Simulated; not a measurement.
# LiCl: further runs on a relaxed guess, part 2 of 2

This session takes a relaxed cell of LiCl and sets out to get its elastic tensor and locate the band edges and the effective masses.

DFT PBE, scalar-relativistic, plane waves, PAW. Earlier steps stand in the parts before.

### Step 3. Seeking the band edges over the whole zone

input.yaml reads:

```yaml
crystal:
  lattice:
    - [6.6531381187, 0.0, 0.0]
    - [0.0, 6.6531381187, 0.0]
    - [0.0, 0.0, 3.9498443742]
  atoms:
    - { symbol: Li, position: [0.670904207, 0.670904207, 0.0] }
    - { symbol: Li, position: [0.829095793, 0.170904207, 0.5] }
    - { symbol: Li, position: [0.329095793, 0.329095793, 0.0] }
    - { symbol: Li, position: [0.170904207, 0.829095793, 0.5] }
    - { symbol: Cl, position: [0.8097929963, 0.8097929963, 0.5] }
    - { symbol: Cl, position: [0.6902070037, 0.3097929963, 0.0] }
    - { symbol: Cl, position: [0.1902070037, 0.1902070037, 0.5] }
    - { symbol: Cl, position: [0.3097929963, 0.6902070037, 0.0] }
basis:
  ecutwfc: 420
kpoints:
  mp_grid: { grid: [4, 4, 6] }
  band_path: { path: [VBM, CBM], npoints: 2 }
hamiltonian:
  xc: pbe
scf:
  occupations: { method: gaussian, width: 0.02 }
output:
  forces: false
  stress: false
  eigenvalues: true
checkpoint:
  read: start.run
  write: ck
  compress: false
  write_wavefunctions: false
  write_every: 100000
```

Run with:

```console
$ dft run input.yaml --threads 1 --pin off --max-ram 2560MiB --backend cpu --events-out ev --progress --plain --runs-dir out
```

The log of the run:

```text
Warning: checkpoint.read: basis.xc_grid differs: saved 2, current 1 (points along each axis for each point of the dense box; where the key is left out runs that use forces, runs that use the stress, dielectric runs by a finite field, finite-displacement phonons, runs of phonons.displacement_patterns under a GGA or a meta-GGA, phonons by method: dfpt, dielectric runs by the response, runs on support functions, runs on PAW files under a meta-GGA or a hybrid on one, runs at kind: all_electron or under a hybrid on a GGA, runs under a text's formulas of a gradient, and runs on PAW files that evaluate rPW86 or Becke's exchange or LYP's correlation can take a finer level, which can go by the root key accuracy; a number is taken as typed: the saved number, typed, holds this deck to the state's level, where the deck is accepted there); the SCF iterates at this deck's level from the saved density; a trajectory continued from that state goes on on another energy surface; basis.xc_grid: 2, typed and accepted, keeps it on the saved one
Warning: RAYON_NUM_THREADS=1 ignored (pool sized by the plan → 1); use --threads N
Engine: dft, aarch64-unknown-linux-gnu
Pseudopotentials: kind: paw
Pseudopotential: Li, paw, valence charge 3, recommended cutoff 420 eV (normal), Li.paw
Pseudopotential: Cl, paw, valence charge 7, recommended cutoff 420 eV (normal), Cl.paw
Functional definition: PBE
  parameter kappa = 0.804
  parameter beta = 0.06672455060314922
  exchange = pbe_x(kappa = kappa, mu = beta*pi^2/3)
  correlation = pbe_c(beta = beta)
Crystal: 8 atoms, lattice volume = 174.837 Å³
Basis set: ecut = 420 eV, 3397 PW (Γ)
Bands: 28, of which v1, the nominal top of the filled ones, is band 20 counted from 1 (19 counted from 0)
Symmetry: 16 space group operations
Space group: P42/mnm (ITA 136), of the structure as read, at distance tolerance 5.6e-5 Å
k-points: 24 of 96
Non-local potential: Li, projectors of the file, l = 0: 3, l = 1: 2, l = 2: 1
Non-local potential: Cl, projectors of the file, l = 0: 2, l = 1: 2, l = 2: 2
PAW form: soft (Blöchl's): semilocal exchange-correlation on the pseudo side does not see the compensation charge
PAW one-centre angular grid: Li, 110 points (default); XC on 64 Gauss nodes
PAW one-centre angular grid: Cl, 110 points (default); XC on 64 Gauss nodes
Initial density: read from a saved state, or passed on in memory by an earlier SCF of this step, an earlier step, the calling program or the single point that the run made first
Initial wavefunctions: pseudopotential atomic-orbital guess
Functional: x = pbe(κ = 0.804, μ = 0.2195149727645171), c = pbe(β = 0.06672455060314922)
iter 1 solved again at ethr=6.89e-7 eV; its pass at ethr=3.10e-3 eV (dr2=2.76e-4 eV) is discarded
SCF iter   1: F=—  HF=-5151.491740 eV  |F-HF|=—  |Δ(HF+E_count)|=         —  Δρ=7.46e-6  dr2=9.01e-8  ethr=6.89e-7  ⟨swp⟩=3.2  Hψ=4989  notcnv=0
eigensolver tolerance schedule: the retry pair's looser diagonalisation over-reported the residual by 3056.89 of it (diagonalisation noise at 2.12 of the residual, at the tolerance the schedule requests for it); recorded, not acted on — ethr = c·dr2/N_el stays at c = 1.0e-1
preconditioner: auto → Resta (q_TF=auto, 2.134 Å⁻¹)  ε∞=2.6  [insulator: Δε(μ)=5.902 eV  Ē_g=12.522 eV  σ=0.020 eV  W_gap=1.00  n_scr=38 (ndim 8)  ℏωp=15.9 eV  f_vac=0.082  D(μ)=0.00/eV (n_scr^D=0)  ε∞_Penn≈2.6]
SCF iter   2: F=—  HF=-5151.491738 eV  |F-HF|=—  |Δ(HF+E_count)|=   1.74e-6  Δρ=2.73e-6  dr2=1.43e-8  ethr=2.25e-10  ⟨swp⟩=5.9  Hψ=2326  notcnv=0
SCF iter   3: F=-5151.491738 eV  HF=-5151.491738 eV  |F-HF|=2.04e-10  |Δ(HF+E_count)|=   2.19e-9  Δρ=5.50e-7  dr2=1.07e-9  ethr=3.56e-11  ⟨swp⟩=1.0  Hψ=1747  notcnv=0
SCF 1 converged in 3 iterations: F = -5151.491738 eV  dr2 = 1.07e-9
NSCF: frozen V_eff on 40 k-points
NSCF: frozen V_eff on 40 k-points
NSCF: frozen V_eff on 38 k-points
NSCF: frozen V_eff on 6 k-points
NSCF: frozen V_eff on 14 k-points
NSCF: frozen V_eff on 16 k-points
NSCF: frozen V_eff on 9 k-points
NSCF: frozen V_eff on 11 k-points
NSCF: frozen V_eff on 3 k-points
SCF converged after 3 iterations
Free energy (F): -5151.491738 eV
Harris-Foulkes:  -5151.491738 eV  (|F-HF|=2.04e-10)
Internal energy: -5151.491738 eV  (E = F + TS)
E sigma→0 (E₀):  -5151.491738 eV
Fermi energy:    2.286661 eV
--- Per-component energies (eV) ---
  E_band       = -490.164729
  E_kinetic    = 734.423087
  E_local      = -1684.942441  (includes V_loc(G=0)·N_el)
  E_nonlocal   = -18.735715
  E_hartree    = 532.236184
  E_xc         = -473.749316
  E_vxc        = -546.257563  (∫ρ·V_xc dr)
  E_paw        = -2721.939852  (= ΣΔE_a)
  E_vpaw       = -39.125618  (= ΣTr[D̂ρ^β])
  E_aug_tail   = 0.000413  (compensation charges beyond the density's cutoff)
  E_ewald      = -1518.784099
  E_smearing   = -0.000000  (= −TS)
  E_closure    = -0.000000  (closes the sum)
  Σ components = -5151.491738   (vs F -5151.491738, Δ=0.00e0)
--- Band table (eV; the first three rows and the last of 24) ---
  k-point 0: bands = ["-43.5799", "-43.5786", "-43.5772", "-43.5772", "-13.3413", "-13.0598", "-13.0598", "-13.0344", "-2.6577", "-2.3409", "-1.8294", "-1.8294", "-1.5989", "-1.5602", "-1.0527", "-1.0527", "-0.7963", "-0.6818", "-0.6818", "-0.6642", "5.2375", "7.4545", "7.6666", "7.7370", "7.7370", "8.6585", "9.0607", "9.6512"]
  k-point 1: bands = ["-43.5797", "-43.5786", "-43.5771", "-43.5771", "-13.3028", "-13.0416", "-13.0416", "-13.0344", "-2.6411", "-2.2150", "-1.7478", "-1.7478", "-1.6974", "-1.6857", "-1.2918", "-1.2918", "-1.1046", "-0.7468", "-0.7449", "-0.7449", "5.6921", "7.2810", "8.0675", "8.2830", "8.2830", "8.9166", "9.3128", "9.7680"]
  k-point 2: bands = ["-43.5793", "-43.5786", "-43.5769", "-43.5769", "-13.2086", "-13.0504", "-13.0047", "-13.0047", "-2.6039", "-2.0388", "-1.8728", "-1.8485", "-1.7116", "-1.7116", "-1.5407", "-1.5258", "-1.5258", "-1.0060", "-0.9396", "-0.9396", "6.5859", "7.3435", "8.4701", "8.6121", "8.8955", "9.0327", "9.0327", "9.3778"]
  k-point 23: bands = ["-43.5788", "-43.5788", "-43.5768", "-43.5768", "-13.0980", "-13.0980", "-12.9987", "-12.9987", "-2.5599", "-2.5599", "-2.2326", "-2.2326", "-1.5877", "-1.5877", "-1.2215", "-1.2215", "-1.1631", "-1.1631", "-1.0249", "-1.0249", "6.6208", "6.6208", "7.0221", "7.0221", "8.5089", "8.5089", "9.7269", "9.7269"]
```

It took 24 s on 1 thread of Arm Neoverse V1, shared host; peak memory 0.37 GiB.

start.run is the saved state of the run that this one goes on from.

### Step 4. Eigenvalues a small step from each edge

input.yaml: that of step 3 with these lines changed.

```diff
@@ -18,3 +18,2 @@
   mp_grid: { grid: [4, 4, 6] }
-  band_path: { path: [VBM, CBM], npoints: 2 }
 hamiltonian:
@@ -27,2 +26,35 @@
   eigenvalues: true
+  eigenstates:
+    kpoints:
+      - [-0.0625, -0.0625, 0.0]
+      - [-0.041322404, -0.0625, 0.0]
+      - [-0.083677596, -0.0625, 0.0]
+      - [-0.0625, -0.041322404, 0.0]
+      - [-0.0625, -0.083677596, 0.0]
+      - [-0.0625, -0.0625, 0.012572745]
+      - [-0.0625, -0.0625, -0.012572745]
+      - [-0.047525178, -0.047525178, 0.0]
+      - [-0.077474822, -0.077474822, 0.0]
+      - [-0.047525178, -0.0625, 0.008890273]
+      - [-0.077474822, -0.0625, -0.008890273]
+      - [-0.0625, -0.047525178, 0.008890273]
+      - [-0.0625, -0.077474822, -0.008890273]
+      - [-0.050273109, -0.050273109, 0.007258878]
+      - [-0.074726891, -0.074726891, -0.007258878]
+      - [0.0, 0.0, 0.0]
+      - [0.021177596, 0.0, 0.0]
+      - [-0.021177596, 0.0, 0.0]
+      - [0.0, 0.021177596, 0.0]
+      - [0.0, -0.021177596, 0.0]
+      - [0.0, 0.0, 0.012572745]
+      - [0.0, 0.0, -0.012572745]
+      - [0.014974822, 0.014974822, 0.0]
+      - [-0.014974822, -0.014974822, 0.0]
+      - [0.014974822, 0.0, 0.008890273]
+      - [-0.014974822, 0.0, -0.008890273]
+      - [0.0, 0.014974822, 0.008890273]
+      - [0.0, -0.014974822, -0.008890273]
+      - [0.012226891, 0.012226891, 0.007258878]
+      - [-0.012226891, -0.012226891, -0.007258878]
+    e_range: [-7.394196, 7.394196]
 checkpoint:
```

Run with:

```console
$ dft run input.yaml --threads 1 --pin off --max-ram 2560MiB --backend cpu --events-out ev --progress --plain --runs-dir out
```

The log of the run:

```text
[... 31 lines left out ...]
SCF 1 converged in 3 iterations: F = -5151.491738 eV  dr2 = 1.07e-9
NSCF: frozen V_eff on 30 k-points
SCF converged after 3 iterations
Free energy (F): -5151.491738 eV
Harris-Foulkes:  -5151.491738 eV  (|F-HF|=2.04e-10)
Internal energy: -5151.491738 eV  (E = F + TS)
E sigma→0 (E₀):  -5151.491738 eV
Fermi energy:    2.286661 eV
--- Per-component energies (eV) ---
  E_band       = -490.164729
  E_kinetic    = 734.423087
  E_local      = -1684.942441  (includes V_loc(G=0)·N_el)
  E_nonlocal   = -18.735715
  E_hartree    = 532.236184
  E_xc         = -473.749316
  E_vxc        = -546.257563  (∫ρ·V_xc dr)
  E_paw        = -2721.939852  (= ΣΔE_a)
  E_vpaw       = -39.125618  (= ΣTr[D̂ρ^β])
  E_aug_tail   = 0.000413  (compensation charges beyond the density's cutoff)
  E_ewald      = -1518.784099
  E_smearing   = -0.000000  (= −TS)
  E_closure    = -0.000000  (closes the sum)
  Σ components = -5151.491738   (vs F -5151.491738, Δ=0.00e0)
--- Band table (eV; the first three rows and the last of 24) ---
  k-point 0: bands = ["-43.5799", "-43.5786", "-43.5772", "-43.5772", "-13.3413", "-13.0598", "-13.0598", "-13.0344", "-2.6577", "-2.3409", "-1.8294", "-1.8294", "-1.5989", "-1.5602", "-1.0527", "-1.0527", "-0.7963", "-0.6818", "-0.6818", "-0.6642", "5.2375", "7.4545", "7.6666", "7.7370", "7.7370", "8.6585", "9.0607", "9.6512"]
  k-point 1: bands = ["-43.5797", "-43.5786", "-43.5771", "-43.5771", "-13.3028", "-13.0416", "-13.0416", "-13.0344", "-2.6411", "-2.2150", "-1.7478", "-1.7478", "-1.6974", "-1.6857", "-1.2918", "-1.2918", "-1.1046", "-0.7468", "-0.7449", "-0.7449", "5.6921", "7.2810", "8.0675", "8.2830", "8.2830", "8.9166", "9.3128", "9.7680"]
  k-point 2: bands = ["-43.5793", "-43.5786", "-43.5769", "-43.5769", "-13.2086", "-13.0504", "-13.0047", "-13.0047", "-2.6039", "-2.0388", "-1.8728", "-1.8485", "-1.7116", "-1.7116", "-1.5407", "-1.5258", "-1.5258", "-1.0060", "-0.9396", "-0.9396", "6.5859", "7.3435", "8.4701", "8.6121", "8.8955", "9.0327", "9.0327", "9.3778"]
  k-point 23: bands = ["-43.5788", "-43.5788", "-43.5768", "-43.5768", "-13.0980", "-13.0980", "-12.9987", "-12.9987", "-2.5599", "-2.5599", "-2.2326", "-2.2326", "-1.5877", "-1.5877", "-1.2215", "-1.2215", "-1.1631", "-1.1631", "-1.0249", "-1.0249", "6.6208", "6.6208", "7.0221", "7.0221", "8.5089", "8.5089", "9.7269", "9.7269"]
```

Run time: 13 s. Hardware: 1 thread of Arm Neoverse V1, shared host; peak memory 0.37 GiB.

The search puts the valence top at k = (-0.062, -0.062, 0.000) and the conduction bottom at (0.000, 0.000, 0.000), 5.89 eV apart.

Curvature masses (electron masses; step 0.02 1/Å; n/a where the band is flat or the point is no extremum):

```
 carrier  band     x     y     z  [110]  [101]  [011]  [111]
    hole    20  1.54  1.54  4.16   2.42   2.24   2.24   2.81
electron    21  0.54  0.54  0.53   0.54   0.53   0.53   0.53
```

### Step 5. Outcome

This closing draws on all 2 parts.

| quantity | value |
| --- | --- |
| C11, C12, C44 (relaxed-ion) | 25, 19, 8 GPa |
| C33, C13, C66 (relaxed-ion) | 40, 19, 11 GPa |
| B, G, E (Hill) (relaxed-ion) | 22, 7, 18 GPa |
| Poisson ratio (relaxed-ion) | 0.36 |
| Debye temperature | 244 K |
| gap over the zone | 5.89 eV, indirect |
| valence top, conduction bottom (fractional k) | (-0.062, -0.062, 0.000), (0.000, 0.000, 0.000) |
| hole masses | 1.54 to 4.16 m0 along the directions sampled |
| electron masses | 0.53 to 0.54 m0 along the directions sampled |

The tensor is positive definite (least eigenvalue 5 GPa), so the crystal resists every homogeneous strain. B/G = 3.31 lies over 1.75, which by Pugh's rule of thumb suggests ductile behaviour (a rule drawn from metals; insulators like this are brittle in practice); Young's modulus ranges from about 9 to 24 GPa with direction. The curvatures give 0.53 m0 for electrons and 1.54 to 4.16 m0 for holes. These cover the sampled directions only.
